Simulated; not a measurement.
# The first electron to leave Sm³⁺

Sm³⁺ stands in [Xe] 4f5. From which sub-shell is an electron easiest to take? Each removal is a run of its own. The parent's configuration is the lowest that an earlier search found at this level.

Program: a radial shooting solver on a logarithmic mesh, Libxc functionals. Level of theory: scalar-relativistic Kohn-Sham, BLYP, spin-polarised, spherical densities, finite nucleus; open shells are filled with parallel spins first. These are calculated values, not measurements, unless marked.

5 further runs of the same task are left out: 1 that didn't finish, 4 set aside as unsound or not needed.

## (1) The atom as given

| Item | Value |
| --- | --- |
| element | samarium (Z = 62) |
| charge | +3 |
| electrons | 59 |
| configuration | [Xe] 4f5 |
| nuclear rms radius | 5.0819 fm |

The outer shells:

Sm³⁺
```
[Xe] core
4f [↑ ][↑ ][↑ ][↑ ][↑ ][  ][  ]
```

In the logs a row gives level, spin channel, occupation and eigenvalue; Etot, Ekin, Encl (electron-nucleus), Eh (Hartree) and Exc are energies, all in hartree; err is the last residual, it the number of iterations.

## (2) The parent, Sm³⁺

The parent was computed earlier with the same settings: E = -10425.993810 hartree. Its outer levels (eV):

```
  level  occupation  energy (eV)
  4d up           5      -161.28
4d down           5      -157.11
  5s up           1      -71.764
5s down           1      -69.578
  5p up           3      -50.464
5p down           3      -48.820
  4f up           5      -33.625
4f down           0      -29.956
```

## (3) Remove 4f: [Xe] 4f4

The run's settings:

```text
Z 62
configuration [Xe] 4f4
relativity scalar-relativistic
functional b88,lyp
spin polarised
nucleus finite rms 5.0819 fm
c 137.035999084
```

Output:

```text
1s      1   1.0000       -1717.26615109
2s      1   1.0000        -282.24046112
2p      1   3.0000        -252.00362230
3s      1   1.0000         -63.41456191
3p      1   3.0000         -53.96144396
3d      1   5.0000         -41.14438297
4s      1   1.0000         -14.19230900
4p      1   3.0000         -11.07154614
4d      1   5.0000          -6.68805083
4f      1   4.0000          -1.94767684
5s      1   1.0000          -3.22085744
5p      1   3.0000          -2.39879293
1s      2   1.0000       -1717.26615899
2s      2   1.0000        -282.23947653
2p      2   3.0000        -252.00295207
3s      2   1.0000         -63.35988289
3p      2   3.0000         -53.90710345
3d      2   5.0000         -41.10236901
4s      2   1.0000         -14.05673887
4p      2   3.0000         -10.93722322
4d      2   5.0000          -6.55632173
4f      2   0.0000          -1.82903866
5s      2   1.0000          -3.15644409
5p      2   3.0000          -2.35025858
Etot -10424.407452810701
Ekin 11142.564306891803
Encl -25266.576991694463
Eh 3933.967540425172
Exc -234.36230843321354
err 1.1111298333533806e-08
it 15
```

E − E(parent) = 43.167 eV.

## (4) Remove 5p: [Kr] 4d10 4f5 5s2 5p5

Changes since step 3:

```diff
@@ -1,3 +1,3 @@
 Z 62
-configuration [Xe] 4f4
+configuration [Kr] 4d10 4f5 5s2 5p5
 relativity scalar-relativistic
```

Output:

```text
1s      1   1.0000       -1717.08414097
2s      1   1.0000        -282.01822112
2p      1   3.0000        -251.78748561
3s      1   1.0000         -63.14791154
3p      1   3.0000         -53.69606586
3d      1   5.0000         -40.88205985
4s      1   1.0000         -13.96450138
4p      1   3.0000         -10.85289828
4d      1   5.0000          -6.48446533
4f      1   5.0000          -1.78427566
5s      1   1.0000          -3.16578867
5p      1   3.0000          -2.36089151
1s      2   1.0000       -1717.08143160
2s      2   1.0000        -282.01573682
2p      2   3.0000        -251.78446285
3s      2   1.0000         -63.08240303
3p      2   3.0000         -53.63063393
3d      2   5.0000         -40.83102577
4s      2   1.0000         -13.80047414
4p      2   3.0000         -10.68982355
4d      2   5.0000          -6.32264181
4f      2   0.0000          -1.63216500
5s      2   1.0000          -3.05144113
5p      2   2.0000          -2.26490399
Etot -10423.966814375613
Ekin 11141.922869419304
Encl -25277.464665558644
Eh 3946.3524227860926
Exc -234.77744102236645
err 9.608907146559621e-09
it 15
```

E − E(parent) = 55.157 eV.

## (5) Remove 5s: [Kr] 4d10 4f5 5s1 5p6

The run's settings:

```text
Z 62
configuration [Kr] 4d10 4f5 5s1 5p6
relativity scalar-relativistic
functional b88,lyp
spin polarised
nucleus finite rms 5.0819 fm
c 137.035999084
```

Output:

```text
1s      1   1.0000       -1717.13318258
2s      1   1.0000        -282.06583850
2p      1   3.0000        -251.83433120
3s      1   1.0000         -63.19491854
3p      1   3.0000         -53.74291725
3d      1   5.0000         -40.92903917
4s      1   1.0000         -14.01221280
4p      1   3.0000         -10.90062840
4d      1   5.0000          -6.53192847
4f      1   5.0000          -1.82714032
5s      1   1.0000          -3.19565354
5p      1   3.0000          -2.38426549
1s      2   1.0000       -1717.12921284
2s      2   1.0000        -282.06225741
2p      2   3.0000        -251.83103995
3s      2   1.0000         -63.12775654
3p      2   3.0000         -53.67606430
3d      2   5.0000         -40.87681544
4s      2   1.0000         -13.84532006
4p      2   3.0000         -10.73427538
4d      2   5.0000          -6.36571969
4f      2   0.0000          -1.66969217
5s      2   0.0000          -3.07765606
5p      2   3.0000          -2.28904094
Etot -10423.179341054147
Ekin 11140.922696648719
Encl -25273.20030832172
Eh 3943.8228581979283
Exc -234.72458757907253
err 6.433077129257115e-09
it 16
```

E − E(parent) = 76.586 eV.

## (6) Remove 4d: [Kr] 4d9 4f5 5s2 5p6

The run's settings:

```text
Z 62
configuration [Kr] 4d9 4f5 5s2 5p6
relativity scalar-relativistic
functional b88,lyp
spin polarised
nucleus finite rms 5.0819 fm
c 137.035999084
```

Output:

```text
1s      1   1.0000       -1717.51256728
2s      1   1.0000        -282.47386380
2p      1   3.0000        -252.24236373
3s      1   1.0000         -63.53566702
3p      1   3.0000         -54.08498766
3d      1   5.0000         -41.28372432
4s      1   1.0000         -14.29570785
4p      1   3.0000         -11.17139588
4d      1   5.0000          -6.78223230
4f      1   5.0000          -2.01791242
5s      1   1.0000          -3.24504494
5p      1   3.0000          -2.41600124
1s      2   1.0000       -1717.51219430
2s      2   1.0000        -282.45274686
2p      2   3.0000        -252.22577260
3s      2   1.0000         -63.45675766
3p      2   3.0000         -54.00535766
3d      2   5.0000         -41.21389738
4s      2   1.0000         -14.07390481
4p      2   3.0000         -10.95250780
4d      2   4.0000          -6.56969931
4f      2   0.0000          -1.83417960
5s      2   1.0000          -3.15727758
5p      2   3.0000          -2.35107601
Etot -10419.833369332779
Ekin 11137.953208798494
Encl -25251.621580009873
Eh 3928.094427862768
Exc -234.25942598416881
err 6.263372189505367e-09
it 16
```

E − E(parent) = 167.63 eV.

## (7) Ion rearranged (move 4f to 6s after a removal): [Xe] 4f3 6s1

The run's settings:

```text
Z 62
configuration [Xe] 4f3 6s1
relativity scalar-relativistic
functional b88,lyp
spin polarised
nucleus finite rms 5.0819 fm
c 137.035999084
```

Output:

```text
1s      1   1.0000       -1717.72889719
2s      1   1.0000        -282.73980505
2p      1   3.0000        -252.49764126
3s      1   1.0000         -63.95691288
3p      1   3.0000         -54.50265851
3d      1   5.0000         -41.68278888
4s      1   1.0000         -14.67832127
4p      1   3.0000         -11.54637345
4d      1   5.0000          -7.14527613
4f      1   3.0000          -2.36053961
5s      1   1.0000          -3.48248731
5p      1   3.0000          -2.62598788
6s      1   1.0000          -1.26249662
1s      2   1.0000       -1717.72797311
2s      2   1.0000        -282.73835481
2p      2   3.0000        -252.49646348
3s      2   1.0000         -63.91147404
3p      2   3.0000         -54.45748991
3d      2   5.0000         -41.64771230
4s      2   1.0000         -14.56815322
4p      2   3.0000         -11.43742283
4d      2   5.0000          -7.03849405
4f      2   0.0000          -2.26168241
5s      2   1.0000          -3.42970041
5p      2   3.0000          -2.58360968
6s      2   0.0000          -1.22727425
Etot -10423.467742146
Ekin 11141.909917299668
Encl -25238.772486899066
Eh 3907.0208533445157
Exc -233.6260258911172
err 1.0133393003579204e-08
it 15
```

E − E(parent) = 68.738 eV.

## (8) Ion rearranged (move 4f to 6p after a removal): [Xe] 4f3 6p1

Changes since step 7:

```diff
@@ -1,3 +1,3 @@
 Z 62
-configuration [Xe] 4f3 6s1
+configuration [Xe] 4f3 6p1
 relativity scalar-relativistic
```

Output:

```text
1s      1   1.0000       -1717.76623290
2s      1   1.0000        -282.77729086
2p      1   3.0000        -252.53509599
3s      1   1.0000         -63.99461823
3p      1   3.0000         -54.54037770
3d      1   5.0000         -41.72055200
4s      1   1.0000         -14.71585904
4p      1   3.0000         -11.58381509
4d      1   5.0000          -7.18254386
4f      1   3.0000          -2.39729579
5s      1   1.0000          -3.51743588
5p      1   3.0000          -2.65888957
6p      1   1.0000          -1.04231308
1s      2   1.0000       -1717.76551362
2s      2   1.0000        -282.77606096
2p      2   3.0000        -252.53389950
3s      2   1.0000         -63.94933976
3p      2   3.0000         -54.49530154
3d      2   5.0000         -41.68555431
4s      2   1.0000         -14.60586767
4p      2   3.0000         -11.47510388
4d      2   5.0000          -7.07610575
4f      2   0.0000          -2.29887938
5s      2   1.0000          -3.46528489
5p      2   3.0000          -2.61846010
6p      2   0.0000          -1.00678234
Etot -10423.227779874378
Ekin 11141.62204995648
Encl -25236.140380878354
Eh 3904.8749553348352
Exc -233.58440428734036
err 1.0923697359380965e-08
it 15
```

E − E(parent) = 75.268 eV.

## (9) Ion rearranged (move 4f to 5d after a removal): [Xe] 4f3 5d1

Changes since step 8:

```diff
@@ -1,3 +1,3 @@
 Z 62
-configuration [Xe] 4f3 6p1
+configuration [Xe] 4f3 5d1
 relativity scalar-relativistic
```

Output:

```text
1s      1   1.0000       -1717.59453575
2s      1   1.0000        -282.60019973
2p      1   3.0000        -252.35794034
3s      1   1.0000         -63.82099292
3p      1   3.0000         -54.36676092
3d      1   5.0000         -41.54627230
4s      1   1.0000         -14.54671855
4p      1   3.0000         -11.41481330
4d      1   5.0000          -7.01384621
4f      1   3.0000          -2.23289921
5s      1   1.0000          -3.37264737
5p      1   3.0000          -2.52628561
5d      1   1.0000          -1.44565312
1s      2   1.0000       -1717.59462431
2s      2   1.0000        -282.59713197
2p      2   3.0000        -252.35563821
3s      2   1.0000         -63.77558067
3p      2   3.0000         -54.32151449
3d      2   5.0000         -41.51037872
4s      2   1.0000         -14.43554808
4p      2   3.0000         -11.30513976
4d      2   5.0000          -6.90638104
4f      2   0.0000          -2.13144176
5s      2   1.0000          -3.30573336
5p      2   3.0000          -2.46693897
5d      2   0.0000          -1.40103900
Etot -10423.720780592956
Ekin 11142.054343251752
Encl -25246.59465362047
Eh 3914.644975110359
Exc -233.82544533459816
err 1.0930048580109385e-08
it 14
```

E − E(parent) = 61.852 eV.

## (10) All runs together

```csv
case,final configuration,Δ-SCF (eV),−ε of the level emptied (eV)
remove 4f,[Xe] 4f4,43.167,33.625
remove 5p,[Kr] 4d10 4f5 5s2 5p5,55.157,48.820
ion rearranged (move 4f to 5d after a removal),[Xe] 4f3 5d1,61.852,-
ion rearranged (move 4f to 6s after a removal),[Xe] 4f3 6s1,68.738,-
ion rearranged (move 4f to 6p after a removal),[Xe] 4f3 6p1,75.268,-
remove 5s,[Kr] 4d10 4f5 5s1 5p6,76.586,69.578
remove 4d,[Kr] 4d9 4f5 5s2 5p6,167.63,157.11
```

Removal from 4f costs least (43.167 eV), ahead of 5p (55.157 eV). 4f is also the highest occupied level of the parent. NIST lists 41.6 eV (semi-empirical), between the same two configurations. Open shells are spherical and high-spin; term and fine-structure splittings are not resolved. Spin-orbit splitting is averaged out at the scalar-relativistic level.

Timing: 8 timed runs behind this took 0.31 to 0.33 s of wall time each (median 0.32 s), on one thread (processor not recorded).
